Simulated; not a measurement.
# NaCl3 (Pm-3n): phonon calculation by finite displacements in Python

How does NaCl3 (Pm-3n) vibrate, and is it dynamically stable? The task is a phonon calculation by finite displacements, for NaCl3 (Pm-3n).

All numbers are computed with an electronic-structure code through its Python package. Level of theory: DFT PBEsol, plane waves, PAW.

**1. The structure**

The structure is cubic, space group Pm-3n (No. 223). Conventional cell: a = 5.527 Å, b = 5.527 Å, c = 5.527 Å, α = 90.00°, β = 90.00°, γ = 90.00°. Na (site symmetry m-3) is surrounded by 12 Cl at 3.09 Å. Around Cl (site symmetry -4m2) lie 2 Cl at 2.76 Å and 4 Na at 3.09 Å.

The script reads nacl3.extxyz:

```xyz
8
Lattice="5.527005 0.0 0.0 0.0 5.527005 0.0 0.0 0.0 5.527005" Properties=species:S:1:pos:R:3 pbc="T T T"
Na    2.76350250    2.76350250    2.76350250
Na    0.00000000    0.00000000    0.00000000
Cl    2.76350250    0.00000000    4.14525375
Cl    0.00000000    1.38175125    2.76350250
Cl    4.14525375    2.76350250    0.00000000
Cl    2.76350250    0.00000000    1.38175125
Cl    0.00000000    4.14525375    2.76350250
Cl    1.38175125    2.76350250    0.00000000
```

**2. The code**

The input, nacl3_phonons.py:

```python
"""Lattice dynamics of NaCl3 in a supercell."""

from pathlib import Path
import logging
import sys
import warnings

import dft as az
import numpy as np

logging.basicConfig(stream=sys.stdout, format="%(levelname)s:%(name)s:%(message)s")
logger = logging.getLogger("dft_job")
logger.setLevel(logging.INFO)


def main() -> None:
    warnings.simplefilter("ignore", az.DeckWarning)

    nacl3 = az.Crystal.from_extxyz("nacl3.extxyz")

    # the cell itself: zone-centre modes alone
    job = (
        nacl3.calculation()
        .occupations("Fermi-Dirac", width=0.15)
        .functional("PBEsol")
        .kpoints(6, 6, 6)
        .phonons("fd", supercell=1)
    )
    res = job.run(runs_dir="out")
    folder = Path(res.output_folder) / "results"
    ph = res.phonons

    print("modes at Gamma (1/cm):", np.round(ph.gamma_omega_inv_cm, 1) + 0.0)
    logger.info(f"{ph.n_members} displaced supercells, sum-rule residual {ph.asr_residual_pre_ev_ang2:.1e} eV/A^2")
    optical = np.sort(ph.gamma_omega_inv_cm)
    print("imaginary modes at Gamma:", int((optical < -10).sum()), "- highest mode", round(float(optical[-1]), 1), "1/cm")


if __name__ == "__main__":
    main()
```

**3. What the engine is handed**

The engine receives this input:

```yaml
crystal:
  lattice:
    - [5.527005, 0.0, 0.0]
    - [0.0, 5.527005, 0.0]
    - [0.0, 0.0, 5.527005]
  atoms:
    - { symbol: Na, position: [0.5, 0.5, 0.5] }
    - { symbol: Na, position: [0.0, 0.0, 0.0] }
    - { symbol: Cl, position: [0.5, 0.0, 0.75] }
    - { symbol: Cl, position: [0.0, 0.25, 0.5] }
    - { symbol: Cl, position: [0.75, 0.5, 0.0] }
    - { symbol: Cl, position: [0.5, 0.0, 0.25] }
    - { symbol: Cl, position: [0.0, 0.75, 0.5] }
    - { symbol: Cl, position: [0.25, 0.5, 0.0] }
kpoints:
  mp_grid:
    grid: [6, 6, 6]
hamiltonian:
  xc: pbesol
scf:
  occupations:
    method: fermi_dirac
    width: 0.15
phonons:
  method: fd
  supercell: [1, 1, 1]
```

**4. The run**

Started as:

```bash
> python nacl3_phonons.py
```

The log of the run:

```text
RunWarning: on the 11×11×11 q-mesh 46 entries of the irreducible table, 7.761e-1 modes per cell, the lowest at -60.71 cm⁻¹, stand at or below zero and are read as no rigid motion or as one in doubt: the zero-point energy, F, S and C_V leave that weight out. The structure may be unstable at those wave vectors; or the force constants reach too short, and between the wave vectors that fix them their [...]
modes at Gamma (1/cm): [-60.7   0.    0.    0.   65.8  65.8  65.8  75.1  75.1  79.9  79.9  79.9
  92.6  92.6  92.6 133.4 133.4 133.4 145.4 145.4 145.4 148.3 148.3 148.3]
INFO:dft_job:2 displaced supercells, sum-rule residual 1.4e-04 eV/A^2
imaginary modes at Gamma: 1 - highest mode 148.3 1/cm
```

(Warnings from the package without file and line, shortened.)

Run time: 88 s. Hardware: 1 thread of Arm Neoverse V1, shared host; peak memory 0.86 GiB.

**5. The run's own record**

From the engine's report, whether the script printed it or not:

| item | value |
| --- | --- |
| SCF cycles in all | 23 |
| k-points solved | 20 |
| plane waves | 3287 |
| bands | 41 |
| valence electrons | 60 |
| free energy (eV) | -9321.81570 |
| Fermi level (eV) | 2.725 |
| lowest empty less highest filled level on the mesh, by band count (eV) | -2.100 |

**6. The modes**

Frequencies in cm⁻¹ (negative: imaginary):

| q | frequencies |
| --- | --- |
| 0.000 0.000 0.000 | -61 0 0 0 66 66 66 75 75 80 80 80 93 93 93 133 133 133 145 145 145 148 148 148 |

**7. Results**

| quantity | value |
| --- | --- |
| free energy | -9321.8157 eV (-1165.2270 eV/atom) |
| gap on the mesh | none |
| largest force | 0.000 eV/Å |
| highest frequency | 148 cm⁻¹ |
| lowest frequency | -61 cm⁻¹ |

A mode is imaginary (61i cm⁻¹), so the structure as given is not at a minimum, or not relaxed at these settings. Filled and empty levels meet on the mesh: no gap at this level. All forces vanish by symmetry. What to keep in mind:
- The cell isn't relaxed first, so the values belong to this volume.
- Some modes are imaginary (printed negative) at these settings, from an unstable structure or from unconverged force constants, so sums over modes carry no meaning.
- This cell is a computed structure, which may not be the phase found in nature.
- The structure is taken as given and the supercell is small; imaginary modes can come from an unrelaxed or unstable start. Phonons of metals also depend on mesh and smearing.
- The script silences the warnings on its input, which a real study should read.
